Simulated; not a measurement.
# InGaAs2: a stacking-fault curve

This session takes InGaAs2 and sets out to slide the crystal rigidly across a (0 0 1) plane.

Computed with an electronic-structure code (DFT r2SCAN, scalar-relativistic, plane waves, PAW, unless a step's input says otherwise).

**1. The starting structure**

The structure is tetragonal, space group P-4m2 (No. 115). Conventional cell: a = 4.225 Å, b = 4.225 Å, c = 5.962 Å, α = 90.00°, β = 90.00°, γ = 90.00°. Around In (site symmetry -4m2) lie 4 As at 2.65 Å. Around Ga (site symmetry -4m2) lie 4 As at 2.52 Å. Around As (site symmetry 2mm) lie 2 Ga at 2.52 Å and 2 In at 2.65 Å.

Coordinates:

```
In Ga As
1.0
    -4.22500    0.00000    0.00000
     0.00000   -4.22500    0.00000
     0.00000    0.00000   11.92430
In Ga As
2 2 4
Cartesian
  0.0000 0.0000 2.9811
  0.0000 0.0000 8.9432
  -2.1125 -2.1125 0.0000
  -2.1125 -2.1125 5.9621
  -2.1125 0.0000 4.5818
  -2.1125 0.0000 10.5439
  0.0000 -2.1125 1.3804
  0.0000 -2.1125 7.3425
```

It goes back to an entry of the Materials Project, which need not be the stable form.

No relaxation comes first: the listed cell is the starting point.

**2. Zero of the scan**

Contents of input.yaml:

```yaml
crystal:
  lattice:
    - [-4.2250012014, 0.0, 0.0]
    - [0.0, -4.2250012014, 0.0]
    - [0.0, 0.0, 11.924296]
  atoms:
    - { symbol: In, position: [0.0, 0.0, 0.25] }
    - { symbol: In, position: [0.0, 0.0, 0.75] }
    - { symbol: Ga, position: [0.5, 0.5, 0.0] }
    - { symbol: Ga, position: [0.5, 0.5, 0.5] }
    - { symbol: As, position: [0.5, 0.0, 0.3842375] }
    - { symbol: As, position: [0.5, 0.0, 0.8842375] }
    - { symbol: As, position: [0.0, 0.5, 0.1157625] }
    - { symbol: As, position: [0.0, 0.5, 0.6157625] }
basis:
  ecutwfc: 500
kpoints:
  mp_grid: { grid: [8, 8, 3] }
hamiltonian:
  xc: r2scan
scf:
  occupations: { method: gaussian, width: 0.03 }
output:
  forces: true
  stress: true
  eigenvalues: true
  write_density: true
  write_potential: true
  elf: true
  volumetric_format: npy
```

Started as:

```console
dft run input.yaml --threads 2 --pin off --max-ram 5120MiB --backend cpu --events-out ev --progress --plain --runs-dir out
```

The log of the run, shortened:

```text
Warning: RAYON_NUM_THREADS=2 ignored (pool sized by the plan → 2); use --threads N
[...]
Pseudopotentials: kind: paw
Pseudopotential: In, paw, valence charge 13, recommended cutoff 500 eV (meta_gga), In.paw
Pseudopotential: Ga, paw, valence charge 13, recommended cutoff 500 eV (meta_gga), Ga.paw
Pseudopotential: As, paw, valence charge 15, recommended cutoff 500 eV (meta_gga), As.paw
Functional definition: r2SCAN
[...]
Crystal: 8 atoms, lattice volume = 212.856 Å³
Basis set: ecut = 500 eV, 5427 PW (Γ), exchange–correlation on 128×128×360 points (64 copies of the dense FFT grid, shifted against one another)
Bands: 68, of which v1, the nominal top of the filled ones, is band 56 counted from 1 (55 counted from 0)
Symmetry: 16 space group operations
Space group: P-4m2 (ITA 115), of the structure as read, at distance tolerance 6.0e-5 Å
k-points: 30 of 192 (time reversal used)
[...]
SCF iter   1: F=—  HF=-38265.585889 eV  |F-HF|=—  |Δ(HF+E_count)|=         —  Δρ=6.87e-3  dr2=4.40e-2  dr2_τ=2.14e-2  ethr=1.77e-3  ⟨swp⟩=6.0  Hψ=7791  notcnv=0  defer=4
[...]
SCF iter   8: F=-38265.608353 eV  HF=-38265.608353 eV  |F-HF|=6.32e-9  |Δ(HF+E_count)|=   7.39e-8  Δρ=1.42e-6  dr2=4.83e-9  dr2_τ=6.37e-11  ethr=8.93e-11  ⟨swp⟩=13.0  Hψ=13536  notcnv=0
[...]
SCF converged after 8 iterations
Free energy (F): -38265.608353 eV
[...]
E sigma→0 (E₀):  -38265.608310 eV
Entropy (-TS):   -0.000085 eV (-0.011 meV/atom)
Fermi energy:    7.072168 eV
[...]
--- Forces (eV/Å), atoms counted from 1 ---
  atom   1  In    -0.00000000     0.00000000     0.00000000
  atom   2  In    -0.00000000     0.00000000    -0.00000000
  atom   3  Ga    -0.00000000    -0.00000000    -0.00000000
  atom   4  Ga    -0.00000000     0.00000000    -0.00000000
  atom   5  As     0.00000000    -0.00000000     0.05684512
  atom   6  As     0.00000000    -0.00000000     0.05684512
  atom   7  As     0.00000000    -0.00000000    -0.05684512
  atom   8  As     0.00000000    -0.00000000    -0.05684512
[...]
--- Stress (GPa, compression-positive) ---
       -2.527056       0.000000       0.000000
        0.000000      -2.527056      -0.000000
        0.000000      -0.000000      -2.056951
  P = ⅓ Tr σ = -2.3704 GPa (-23.704 kbar)
--- Band table (eV; the first three rows and the last of 30) ---
[...]
```

Wall time 32 s (2 threads of Intel Xeon Platinum 8488C (Sapphire Rapids), shared host); peak memory 1.1 GiB.

Density in a lattice plane of the grid's cell (edges 4.23 and 11.92 Å, at 0.000 of the third edge), which holds In and As.

Values in e/Å³, 12 rows by 6 columns:
```
 0.04  0.13  1.02 11.80  1.02  0.13
 0.48  0.35  0.71  3.00  0.71  0.35
13.12  2.20  0.17  0.11  0.17  2.20
 0.48  0.20  0.04  0.02  0.04  0.20
 0.04  0.03  0.02  0.02  0.02  0.03
 0.01  0.03  0.09  0.18  0.09  0.03
 0.04  0.13  1.02 11.80  1.02  0.13
 0.48  0.35  0.71  3.00  0.71  0.35
13.12  2.20  0.17  0.11  0.17  2.20
 0.48  0.20  0.04  0.02  0.04  0.20
 0.04  0.03  0.02  0.02  0.02  0.03
 0.01  0.03  0.09  0.18  0.09  0.03
```
Columns run along the first of these edges and rows up along the second, over one cell in 6 and 12 even steps from the bottom left corner. Atoms in the plane (fractional): In at (0.00, 0.25), In at (0.00, 0.75), As at (0.50, 0.38), As at (0.50, 0.88).

ELF in the same plane.

Values, 12 rows by 6 columns:
```
0.07 0.49 0.61 0.22 0.61 0.49
0.23 0.35 0.74 0.49 0.74 0.35
0.00 0.20 0.32 0.43 0.32 0.20
0.23 0.21 0.11 0.02 0.11 0.21
0.07 0.04 0.02 0.02 0.02 0.04
0.01 0.04 0.37 0.57 0.37 0.04
0.07 0.49 0.61 0.22 0.61 0.49
0.23 0.35 0.74 0.49 0.74 0.35
0.00 0.20 0.32 0.43 0.32 0.20
0.23 0.21 0.11 0.02 0.11 0.21
0.07 0.04 0.02 0.02 0.02 0.04
0.01 0.04 0.37 0.57 0.37 0.04
```
Columns run along the first of these edges and rows up along the second, over one cell in 6 and 12 even steps from the bottom left corner. Atoms in the plane (fractional): In at (0.00, 0.25), In at (0.00, 0.75), As at (0.50, 0.38), As at (0.50, 0.88).

Both are smooth fields of the valence electrons: close to the nuclei they are not physical.

Maxima of ELF outside the ion cores: 0.79 on the As–Ga line, 1.1 Å from As; 0.77 on the As–In line, 1.1 Å from As.

The cell is repeated 2 times, 8 atoms in all. Reference values: F = -38265.6084 eV; pressure -2.37 GPa; largest force 0.057 eV/Å; gap on the mesh 0.06 eV.

**3. Setting up a stacking-fault curve**

The cut lies on the cell's a–b face, a (0 0 1) plane of area 17.85 Å², between layers 1.60 Å apart (In below, As above); the cell is 11.9 Å thick. Vector c is tilted by f times 0·a + 1·b (length 4.225 Å) with the atoms' Cartesian places fixed: one unrelaxed fault per cell.

**4. f = 0.200**

Contents of input.yaml:

```yaml
crystal:
  lattice:
    - [-4.2250012014, 0.0, 0.0]
    - [0.0, -4.2250012014, 0.0]
    - [0.0, -0.8450002403, 11.924296]
  atoms:
    - { symbol: In, position: [0.0, -0.18658, 0.9329] }
    - { symbol: In, position: [0.0, -0.08658, 0.4329] }
    - { symbol: Ga, position: [0.5, 0.36342, 0.6829] }
    - { symbol: Ga, position: [0.5, 0.46342, 0.1829] }
    - { symbol: As, position: [0.5, -0.0134275, 0.0671375] }
    - { symbol: As, position: [0.5, -0.1134275, 0.5671375] }
    - { symbol: As, position: [0.0, 0.3402675, 0.7986625] }
    - { symbol: As, position: [0.0, 0.4402675, 0.2986625] }
basis:
  ecutwfc: 500
kpoints:
  mp_grid: { grid: [8, 8, 3] }
hamiltonian:
  xc: r2scan
scf:
  occupations: { method: gaussian, width: 0.03 }
output:
  forces: true
  stress: true
  eigenvalues: true
```

Started as:

```console
dft run input.yaml --threads 2 --pin off --max-ram 5120MiB --backend cpu --events-out ev --progress --plain --runs-dir out
```

The log of the run, shortened:

```text
Warning: RAYON_NUM_THREADS=2 ignored (pool sized by the plan → 2); use --threads N
[...]
[... 5 set-up lines as earlier in the session ...]
[...]
Crystal: 8 atoms, lattice volume = 212.856 Å³
Basis set: ecut = 500 eV, 5413 PW (Γ), exchange–correlation on 128×128×360 points (64 copies of the dense FFT grid, shifted against one another)
Bands: 68, of which v1, the nominal top of the filled ones, is band 56 counted from 1 (55 counted from 0)
Symmetry: 2 space group operations
Space group: Pm (ITA 6), of the structure as read, at distance tolerance 6.0e-5 Å
k-points: 65 of 192 (time reversal used)
[...]
SCF converged after 8 iterations
Free energy (F): -38265.159472 eV
[...]
E sigma→0 (E₀):  -38265.159383 eV
Entropy (-TS):   -0.000177 eV (-0.022 meV/atom)
Fermi energy:    7.170619 eV
[...]
--- Forces (eV/Å), atoms counted from 1 ---
  atom   1  In     0.00000000    -0.78696552     0.56777749
  atom   2  In     0.00000000    -0.10411695    -0.04274255
  atom   3  Ga     0.00000000    -0.18599511    -0.07017906
  atom   4  Ga     0.00000000    -0.43979102     0.12608311
  atom   5  As     0.00000000     1.31712147    -0.54809625
  atom   6  As     0.00000000     0.01008180     0.09363747
  atom   7  As     0.00000000    -0.07818377    -0.12852247
  atom   8  As     0.00000000     0.26781459     0.00204099
[...]
--- Stress (GPa, compression-positive) ---
       -3.017364       0.000000       0.000000
        0.000000      -3.240224       2.180615
        0.000000       2.180616      -2.079595
  P = ⅓ Tr σ = -2.7791 GPa (-27.791 kbar)
--- Band table (eV; the first three rows and the last of 65) ---
[...]
```

Run time: 52 s. Hardware: 2 threads of Intel Xeon Platinum 8488C (Sapphire Rapids), shared host; peak memory 1.4 GiB.

**5. f = 0.400**

Contents of input.yaml:

```yaml
crystal:
  lattice:
    - [-4.2250012014, 0.0, 0.0]
    - [0.0, -4.2250012014, 0.0]
    - [0.0, -1.6900004806, 11.924296]
  atoms:
    - { symbol: In, position: [0.0, -0.37316, 0.9329] }
    - { symbol: In, position: [0.0, -0.17316, 0.4329] }
    - { symbol: Ga, position: [0.5, 0.22684, 0.6829] }
    - { symbol: Ga, position: [0.5, 0.42684, 0.1829] }
    - { symbol: As, position: [0.5, -0.026855, 0.0671375] }
    - { symbol: As, position: [0.5, -0.226855, 0.5671375] }
    - { symbol: As, position: [0.0, 0.180535, 0.7986625] }
    - { symbol: As, position: [0.0, 0.380535, 0.2986625] }
basis:
  ecutwfc: 500
kpoints:
  mp_grid: { grid: [8, 8, 3] }
hamiltonian:
  xc: r2scan
scf:
  occupations: { method: gaussian, width: 0.03 }
output:
  forces: true
  stress: true
  eigenvalues: true
```

Started as:

```console
dft run input.yaml --threads 2 --pin off --max-ram 5120MiB --backend cpu --events-out ev --progress --plain --runs-dir out
```

The log of the run, shortened:

```text
Warning: RAYON_NUM_THREADS=2 ignored (pool sized by the plan → 2); use --threads N
[...]
[... 5 set-up lines as earlier in the session ...]
[...]
Crystal: 8 atoms, lattice volume = 212.856 Å³
Basis set: ecut = 500 eV, 5427 PW (Γ), exchange–correlation on 128×128×360 points (64 copies of the dense FFT grid, shifted against one another)
Bands: 68, of which v1, the nominal top of the filled ones, is band 56 counted from 1 (55 counted from 0)
[... 2 set-up lines as earlier in the session ...]
k-points: 65 of 192 (time reversal used)
[...]
SCF converged after 9 iterations
Free energy (F): -38263.945400 eV
[...]
E sigma→0 (E₀):  -38263.945134 eV
Entropy (-TS):   -0.000533 eV (-0.067 meV/atom)
Fermi energy:    7.312913 eV
[...]
--- Forces (eV/Å), atoms counted from 1 ---
  atom   1  In     0.00000000    -0.89917098     0.82196172
  atom   2  In     0.00000000    -0.09936688    -0.08025711
  atom   3  Ga     0.00000000    -0.17925907    -0.21928282
  atom   4  Ga     0.00000000    -0.39268053     0.34700110
  atom   5  As     0.00000000     1.34887143    -0.68230245
  atom   6  As     0.00000000     0.00670517     0.13881494
  atom   7  As     0.00000000    -0.02255209    -0.44969069
  atom   8  As     0.00000000     0.23746011     0.12375057
[...]
--- Stress (GPa, compression-positive) ---
       -3.095919       0.000000       0.000000
        0.000000      -4.930260       2.113193
        0.000000       2.113193      -0.590357
  P = ⅓ Tr σ = -2.8722 GPa (-28.722 kbar)
--- Band table (eV; the first three rows and the last of 65) ---
[...]
```

Run time: 61 s. Hardware: 2 threads of Intel Xeon Platinum 8488C (Sapphire Rapids), shared host; peak memory 1.4 GiB.

**6. Point f = 0.100**

Contents of input.yaml:

```yaml
crystal:
  lattice:
    - [-4.2250012014, 0.0, 0.0]
    - [0.0, -4.2250012014, 0.0]
    - [0.0, -0.4225001201, 11.924296]
  atoms:
    - { symbol: In, position: [0.0, -0.09329, 0.9329] }
    - { symbol: In, position: [0.0, -0.04329, 0.4329] }
    - { symbol: Ga, position: [0.5, 0.43171, 0.6829] }
    - { symbol: Ga, position: [0.5, 0.48171, 0.1829] }
    - { symbol: As, position: [0.5, -0.00671375, 0.0671375] }
    - { symbol: As, position: [0.5, -0.05671375, 0.5671375] }
    - { symbol: As, position: [0.0, 0.42013375, 0.7986625] }
    - { symbol: As, position: [0.0, 0.47013375, 0.2986625] }
basis:
  ecutwfc: 500
kpoints:
  mp_grid: { grid: [8, 8, 3] }
hamiltonian:
  xc: r2scan
scf:
  occupations: { method: gaussian, width: 0.03 }
output:
  forces: true
  stress: true
  eigenvalues: true
```

Started as:

```console
dft run input.yaml --threads 2 --pin off --max-ram 5120MiB --backend cpu --events-out ev --progress --plain --runs-dir out
```

The log of the run, shortened:

```text
[...]
SCF converged after 8 iterations
Free energy (F): -38265.502824 eV
[...]
E sigma→0 (E₀):  -38265.502743 eV
Entropy (-TS):   -0.000161 eV (-0.020 meV/atom)
Fermi energy:    7.093083 eV
[...]
--- Forces (eV/Å), atoms counted from 1 ---
  atom   1  In     0.00000000    -0.32130345     0.18664768
  atom   2  In     0.00000000    -0.05317661    -0.00957157
  atom   3  Ga     0.00000000    -0.09656119    -0.01643717
  atom   4  Ga     0.00000000    -0.23469868     0.03833804
  atom   5  As     0.00000000     0.62040679    -0.14526253
  atom   6  As     0.00000000     0.00291888     0.06480744
  atom   7  As     0.00000000    -0.05928088    -0.07544572
  atom   8  As     0.00000000     0.14169177    -0.04307372
[...]
--- Stress (GPa, compression-positive) ---
       -2.690458       0.000000       0.000000
        0.000000      -2.671245       1.080403
        0.000000       1.080403      -2.089393
  P = ⅓ Tr σ = -2.4837 GPa (-24.837 kbar)
--- Band table (eV; the first three rows and the last of 65) ---
[...]
```

It took 55 s on 2 threads of Intel Xeon Platinum 8488C (Sapphire Rapids), shared host; peak memory 1.4 GiB.

**7. At f = 0.300**

Contents of input.yaml:

```yaml
crystal:
  lattice:
    - [-4.2250012014, 0.0, 0.0]
    - [0.0, -4.2250012014, 0.0]
    - [0.0, -1.2675003604, 11.924296]
  atoms:
    - { symbol: In, position: [0.0, -0.27987, 0.9329] }
    - { symbol: In, position: [0.0, -0.12987, 0.4329] }
    - { symbol: Ga, position: [0.5, 0.29513, 0.6829] }
    - { symbol: Ga, position: [0.5, 0.44513, 0.1829] }
    - { symbol: As, position: [0.5, -0.02014125, 0.0671375] }
    - { symbol: As, position: [0.5, -0.17014125, 0.5671375] }
    - { symbol: As, position: [0.0, 0.26040125, 0.7986625] }
    - { symbol: As, position: [0.0, 0.41040125, 0.2986625] }
basis:
  ecutwfc: 500
kpoints:
  mp_grid: { grid: [8, 8, 3] }
hamiltonian:
  xc: r2scan
scf:
  occupations: { method: gaussian, width: 0.03 }
output:
  forces: true
  stress: true
  eigenvalues: true
  write_density: true
  write_potential: true
  elf: true
  volumetric_format: npy
```

Started as:

```console
dft run input.yaml --threads 2 --pin off --max-ram 5120MiB --backend cpu --events-out ev --progress --plain --runs-dir out
```

The log of the run, shortened:

```text
[...]
SCF converged after 8 iterations
Free energy (F): -38264.577426 eV
[...]
E sigma→0 (E₀):  -38264.577322 eV
Entropy (-TS):   -0.000208 eV (-0.026 meV/atom)
Fermi energy:    7.310210 eV
[...]
--- Forces (eV/Å), atoms counted from 1 ---
  atom   1  In     0.00000000    -1.18682886     0.83805667
  atom   2  In     0.00000000    -0.13077215    -0.07801118
  atom   3  Ga     0.00000000    -0.23861388    -0.14299338
  atom   4  Ga     0.00000000    -0.54054463     0.24226298
  atom   5  As     0.00000000     1.82227851    -0.81359125
  atom   6  As     0.00000000     0.01856334     0.12224763
  atom   7  As     0.00000000    -0.06882374    -0.22789209
  atom   8  As     0.00000000     0.32471022     0.05991150
[...]
--- Stress (GPa, compression-positive) ---
       -2.963113       0.000000       0.000000
        0.000000      -4.193705       2.888571
        0.000000       2.888571      -1.682617
  P = ⅓ Tr σ = -2.9465 GPa (-29.465 kbar)
--- Band table (eV; the first three rows and the last of 65) ---
[...]
```

It took 68 s on 2 threads of Intel Xeon Platinum 8488C (Sapphire Rapids), shared host; peak memory 1.4 GiB.

Density in a lattice plane of the grid's cell (edges 4.23 and 11.99 Å, at 0.000 of the third edge), which holds In and As.

Ten even steps from ' ' (0.01 e/Å³) to '@' (31.30 e/Å³):
```
          ::--  
          ..::  
                
  ..@@::        
    ..          
                
                
                
                
                
..          ..--
              ::
                
      %%--      
                
                
                
                
                
                
```
Columns run along the first of these edges and rows up along the second, over one cell in 8 and 20 even steps from the bottom left corner. Atoms in the plane (fractional): In at (0.72, 0.93), In at (0.87, 0.43), As at (0.26, 0.80), As at (0.41, 0.30).

ELF in the same plane.

Ten even steps from ' ' (0.00) to '@' (0.75):
```
::..::==--    ::
--%%%%%%--..  ::
@@@@**%%@@------
@@**--==%%++::++
**##**##%%==  ..
..**%%%%**..    
    ::::        
                
::        ..::::
--::..  ..::----
..::--------..  
::--%%%%%%--::  
::%%@@**%%@@----
==@@##::::@@##::
..**%%**##%%++  
  ..**%%%%**..  
      ::::      
                
..      ::::--::
::    ::------::
```
Columns run along the first of these edges and rows up along the second, over one cell in 8 and 20 even steps from the bottom left corner. Atoms in the plane (fractional): In at (0.72, 0.93), In at (0.87, 0.43), As at (0.26, 0.80), As at (0.41, 0.30).

Both are smooth fields of the valence electrons: close to the nuclei they are not physical.

The highest ELF values outside the cores: 0.79 on the As–Ga line, 1.1 Å from As; 0.79 on the As–In line, 1.0 Å from As.

**8. At f = 0.500**

Contents of input.yaml:

```yaml
crystal:
  lattice:
    - [-4.2250012014, 0.0, 0.0]
    - [0.0, -4.2250012014, 0.0]
    - [0.0, -2.1125006007, 11.924296]
  atoms:
    - { symbol: In, position: [0.0, -0.46645, 0.9329] }
    - { symbol: In, position: [0.0, -0.21645, 0.4329] }
    - { symbol: Ga, position: [0.5, 0.15855, 0.6829] }
    - { symbol: Ga, position: [0.5, 0.40855, 0.1829] }
    - { symbol: As, position: [0.5, -0.03356875, 0.0671375] }
    - { symbol: As, position: [0.5, -0.28356875, 0.5671375] }
    - { symbol: As, position: [0.0, 0.10066875, 0.7986625] }
    - { symbol: As, position: [0.0, 0.35066875, 0.2986625] }
basis:
  ecutwfc: 500
kpoints:
  mp_grid: { grid: [8, 8, 3] }
hamiltonian:
  xc: r2scan
scf:
  occupations: { method: gaussian, width: 0.03 }
output:
  forces: true
  stress: true
  eigenvalues: true
```

Started as:

```console
dft run input.yaml --threads 2 --pin off --max-ram 5120MiB --backend cpu --events-out ev --progress --plain --runs-dir out
```

The log of the run, shortened:

```text
Warning: crystal.symmetry: narrowed to the stabiliser of the k-point mesh — unitary ops 4 → 2; excluded 2 operations that carry a point of the 8×8×3 mesh (shift [0, 0, 0]) off the mesh (the run samples exactly the mesh kpoints.mp_grid names, as under crystal.symmetry.detect: false, and [...]
Warning: RAYON_NUM_THREADS=2 ignored (pool sized by the plan → 2); use --threads N
[...]
[... 5 set-up lines as earlier in the session ...]
[...]
Crystal: 8 atoms, lattice volume = 212.856 Å³
Basis set: ecut = 500 eV, 5411 PW (Γ), exchange–correlation on 128×128×360 points (64 copies of the dense FFT grid, shifted against one another)
Bands: 68, of which v1, the nominal top of the filled ones, is band 56 counted from 1 (55 counted from 0)
[... 1 set-up line as earlier in the session ...]
[...]
SCF iter  11: F=-38263.672012 eV  HF=-38263.672012 eV  |F-HF|=2.16e-8  |Δ(HF+E_count)|=   5.08e-9  Δρ=2.32e-6  dr2=3.70e-8  dr2_τ=2.58e-10  ethr=8.93e-11  ⟨swp⟩=9.7  Hψ=18689  notcnv=0
[...]
SCF converged after 11 iterations
Free energy (F): -38263.672012 eV
[...]
E sigma→0 (E₀):  -38263.670968 eV
Entropy (-TS):   -0.002088 eV (-0.261 meV/atom)
Fermi energy:    7.166047 eV
[...]
--- Forces (eV/Å), atoms counted from 1 ---
  atom   1  In     0.00000000    -0.00056668     0.78939570
  atom   2  In     0.00000000    -0.00242378    -0.07237809
  atom   3  Ga     0.00000000     0.00071855    -0.23787953
  atom   4  Ga     0.00000000     0.00075239     0.35619343
  atom   5  As     0.00000000    -0.00304041    -0.52744730
  atom   6  As     0.00000000    -0.00431888     0.11639630
  atom   7  As     0.00000000     0.00177892    -0.59147693
  atom   8  As     0.00000000     0.00710104     0.16717944
[...]
--- Stress (GPa, compression-positive) ---
       -3.302059       0.000000       0.000000
        0.000000      -5.091390       0.016706
        0.000000       0.016706      -0.022481
  P = ⅓ Tr σ = -2.8053 GPa (-28.053 kbar)
--- Band table (eV; the first three rows and the last of 65) ---
[...]
```

It took 62 s on 2 threads of Intel Xeon Platinum 8488C (Sapphire Rapids), shared host; peak memory 1.4 GiB.

**9. The scan collected**

Collected from the runs (energy zero: the undisturbed cell):

```tsv
f	γ (mJ/m²)	shear traction (GPa)	gap on the mesh (eV)
0.000	0	0.0	0.06
0.100	95	4.6	0.03
0.200	403	10.0	0.03
0.300	925	14.1	0.00
0.400	1493	10.5	0.00
0.500	1738	0.0	0.00
```

Not run, since symmetry makes them alike: 0.600 repeats 0.400, 0.800 repeats 0.200, 0.700 repeats 0.300, 0.900 repeats 0.100. Energy, pressure and gap are the same there.

**10. Outcome**

| quantity | value |
| --- | --- |
| highest fault energy sampled | 1738 mJ/m² at f = 0.500 |
| largest shear traction sampled | 14.1 GPa |

The values are for rigid blocks: relaxation normal to the plane would bring them down.
